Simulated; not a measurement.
# Ir3Se: from a guess to a relaxed structure, part 2 of 2

Where does this trial cell of Ir3Se go when cell and atoms are let free?

DFT PBE, scalar-relativistic, plane waves, PAW. Earlier steps stand in the parts before.

## Step 4: Final relaxation

The end of the coarse run is made exact in the group found at a tolerance of 0.06 Å and reduced to its primitive cell.

Input file input.yaml:

```yaml
crystal:
  lattice:
    - [4.5130167048, 0.0, 0.0]
    - [-2.2565083524, 3.9083871141, 0.0]
    - [0.0, 0.0, 4.6109854427]
  atoms:
    - { symbol: Ir, position: [0.0, 0.0, 0.5], spin: 0.66 }
    - { symbol: Ir, position: [0.3333333333, 0.6666666667, 0.0], spin: 0.66 }
    - { symbol: Ir, position: [0.6666666667, 0.3333333333, 0.0], spin: 0.66 }
    - { symbol: Se, position: [0.0, 0.0, 0.0] }
basis:
  ecutwfc: 420
kpoints:
  mp_grid: { grid: [12, 12, 10] }
hamiltonian:
  xc: pbe
scf:
  occupations: { method: gaussian, width: 0.1 }
output:
  forces: true
  stress: true
  eigenvalues: true
  populations: true
  write_density: true
  write_potential: true
  elf: true
  volumetric_format: npy
magnetization:
  spin_polarized: true
relax:
  adjacent_minimum: "off"
  f_tol: 0.01
  max_steps: 80
  cell: { stress_tol: 0.05 }
```

Command:

```console
dft run input.yaml --threads 1 --pin off --max-ram 2560MiB --backend cpu --events-out ev --progress --plain --runs-dir out
```

What it wrote (excerpt; [...] marks lines left out):

```text
Warning: RAYON_NUM_THREADS=1 ignored (pool sized by the plan → 1); use --threads N
[...]
Pseudopotentials: kind: paw
Pseudopotential: Ir, paw, valence charge 17, recommended cutoff 420 eV (normal), Ir.paw
Pseudopotential: Se, paw, valence charge 16, recommended cutoff 420 eV (normal), Se.paw
Functional definition: PBE
[...]
Crystal: 4 atoms, lattice volume = 81.331 Å³
Basis set: ecut = 420 eV, 1605 PW (Γ), exchange–correlation on 64×64×64 points (8 copies of the dense FFT grid, shifted against one another)
Bands: 42, of which v1, the nominal top of the filled ones, is band 34 counted from 1 (33 counted from 0)
Symmetry: 24 space group operations
Space group: P6/mmm (ITA 191), of the structure as read, at distance tolerance 4.3e-5 Å
Magnetic group: BNS 191.233 (UNI 1463), of the structure as read, at distance tolerance 4.3e-5 Å
k-points: 114 of 1440
[...]
Starting moments: Σ|m| = 1.98 μB on 3 of 4 sites
[...]
  P = ⅓ Tr σ = -0.0028 GPa (-0.028 kbar)
--- Band table (eV; the first three rows and the last of 228) ---
[...]
--- Relaxed structure (3 steps of the walk, 3 accepted, 1 SCFs on fresh bases) ---
  F+E_penalty+E_count = -41268.50498105 eV   max|allowed force component| = 7.401e-17 eV/Å   (the final SCF, on the basis selected at the relaxed cell)
  cell:  # Å, volume = 81.3995 Å³
    - [4.5199405774108286, 0.0, 0.0]
    - [-2.2599702887054143, 3.914383363633881, 0.0]
    - [0.0, 0.0, 4.600719845765383]
  atoms:
    - { symbol: Ir, position: [6.580773092508368e-36, -4.619704420676272e-36, 0.49999999999999994] }
    - { symbol: Ir, position: [0.3333333333333333, 0.6666666666666667, 0.0] }
    - { symbol: Ir, position: [0.6666666666666667, 0.3333333333333333, 0.0] }
    - { symbol: Se, position: [-5.149324309674242e-35, -3.541773389185143e-35, 0.0] }
--- Löwdin populations: 4 sites ---
  site symbol       q [e]    m [muB]
     0     Ir     16.8845     0.6115
     1     Ir     16.8396     0.7618
     2     Ir     16.8396     0.7618
     3     Se     15.9082     0.0361
  spilling = 0.007882 (of n_electrons = 67.000000)
```

Run time: 7.4 min. Hardware: 1 thread of Arm Neoverse N1, shared host; peak memory 0.8 GiB.

The steps of the relaxation:

```csv
step,E - E(step 1) (eV/cell),largest force component (eV/Å),pressure (GPa),volume (Å³)
1,0.0000,0.0000,0.17,81.33
2,-0.0006,0.0000,-0.24,81.54
3,-0.0008,0.0000,0.00,81.40
4,-0.0008,0.0000,0.00,81.40
```

Step 1 is the start. Step 4 repeats the geometry before it on a plane-wave basis chosen anew for that cell, so its energy need not be comparable with the rows above.

|  | before | after | change |
| --- | --- | --- | --- |
| a (Å) | 4.513 | 4.520 | +0.2 % |
| b (Å) | 4.513 | 4.520 | +0.2 % |
| c (Å) | 4.611 | 4.601 | -0.2 % |
| volume (Å³/atom) | 20.33 | 20.35 | +0.1 % |
| shortest distance (Å) | 2.305 | 2.300 | -0.2 % |
| space group (0.01 Å) | P6/mmm | P6/mmm | same |

Forces and stress were held to the start's 24 operations: a distortion of lower symmetry was not tested.

Site by site:

```
atom  moment in the atom's sphere (μB)  Löwdin electrons
 Ir1                              0.46             16.88
 Ir2                              0.68             16.84
 Ir3                              0.68             16.84
 Se4                              0.01             15.91
```

The Löwdin counts miss 0.53 of the 67 electrons, which the atomic orbitals do not span, so they are no charges.

Density in a lattice plane of the grid's cell (edges 4.52 and 4.52 Å, at 0.000 of the third edge), which holds Ir and Se.

Ten even steps from '0' (0.36 e/Å³) to '9' (45.53 e/Å³):
```
631000000000000000000136
100000000000000000000122
000000000000000000000000
000000000110000000000000
000000011111000000000000
000000111111000000000000
000001111110000000000000
000001111110000000000000
000001111000000000000000
000000000000000000000000
000000000000000011110000
000000000000001111110000
000000000000001111110000
000000000000011111100000
000000000000011111000000
000000000000001100000000
000000000000000000000000
122100000000000000000000
663100000000000000000013
972000000000000000000027
```
Columns run along the first of these edges and rows up along the second, over one cell in 24 and 20 even steps from the bottom left corner. Atoms in the plane (fractional): Ir at (0.33, 0.67), Ir at (0.67, 0.33), Se at (1.00, 1.00).

ELF in the same plane.

Ten even steps from ' ' (0.10) to '@' (0.69):
```
..==##@@@@##++--------====--------++##@@@@##--..
**%%@@@@##++--::--========--::::--**%%@@@@##++==
@@@@@@##==::::==++######**==::::--**%%@@@@@@%%%%
@@%%**==::--++##%%@@@@@@%%++--::--++##@@@@@@@@@@
**++--::--**%%@@%%%%@@@@%%++--::--++**##%%%%%%##
==--::::++%%@@##++++%%@@%%++::::--==++++++++++++
----::==##@@%%++==**%%%%**------------::::::----
==----++%%@@%%####%%%%**==------::::::::::::::--
======**%%@@@@@@@@%%**========----==++++==------
====--++##%%%%%%##++==========++##%%%%%%##++--==
==------==++++==----========**%%@@@@@@@@%%**====
==--::::::::::::::------==**%%%%####%%@@%%++----
------::::::------------**%%%%**==++%%@@##==::--
==++++++++++++==--::::++%%@@%%++++##@@%%++::::--
**##%%%%%%##**++--::--++%%@@@@%%%%@@%%**--::--++
@@@@@@@@@@@@##++--::--++%%@@@@@@%%##++--::==**%%
@@%%%%@@@@@@%%**--::::==**######++==::::==##@@@@
**==++##@@@@%%**--::::--========--::--++##@@@@%%
....--##@@@@##++--------====--------++##@@@@##==
    ==%%@@@@**==----==========----==**@@@@%%==  
```
Columns run along the first of these edges and rows up along the second, over one cell in 24 and 20 even steps from the bottom left corner. Atoms in the plane (fractional): Ir at (0.33, 0.67), Ir at (0.67, 0.33), Se at (1.00, 1.00).

Both are smooth fields of the valence electrons: close to the nuclei they are not physical.

Spin density (up less down) in a lattice plane of the grid's cell (edges 4.52 and 4.52 Å, at 0.000 of the third edge), which holds Ir and Se.

Ten even steps from ' ' (-0.01 e/Å³) to '@' (0.21 e/Å³):
```
                                                
                ............                    
            ....::::----::......                
        ....::--========--::....                
        ..::--==******==--::..                  
      ..::--++##@@%%**==--::..                  
      ..--==**@@@@%%++==::..                    
      ::--++**####++==::..          ........    
    ..::--====++==--::..        ....::::::..    
      ..::------::::..      ..::::------::..    
      ..::::::....        ..::--==++====--::..  
      ........          ..::==++####**++--::    
                      ..::==++%%@@@@**==--..    
                    ..::--==**%%@@##++--::..    
                    ..::--==******==--::..      
                  ....::--========--::....      
                  ......::----::::....          
                      ............              
                                                
                                                
```
Columns run along the first of these edges and rows up along the second, over one cell in 24 and 20 even steps from the bottom left corner. Atoms in the plane (fractional): Ir at (0.33, 0.67), Ir at (0.67, 0.33), Se at (1.00, 1.00).

Outside the cores ELF peaks at 0.80 on the Se–Ir line, 0.8 Å from Se; 0.70 in the shell around Se, 0.8 Å from Se.

## Step 5: Results

The summary covers parts 1 to 2. Changes of volume or cell count from the first structure of part 1.

```
                              quantity                                                                       value
symmetry at the end (tolerance 0.05 Å)                                                space group P6/mmm (No. 191)
                     conventional cell  a = 4.520 Å, b = 4.520 Å, c = 4.601 Å, α = 90.00°, β = 90.00°, γ = 120.00°
                                volume                                                               20.35 Å³/atom
              energy over the elements                                                               +1.63 eV/atom
                       gap on the mesh                                                                none (metal)
                          total moment                                                                2.15 μB/cell
```

**Reading.** The space group P6/mmm (No. 191) is kept, and the volume per atom grows by 16.2 % from the first guess. The formation energy is positive, so the separate elements lie lower. No finished test with a distortion of lower symmetry is shown, so the end may be a saddle point. The runs treat Ir without spin-orbit coupling. Other magnetic orders were not searched.
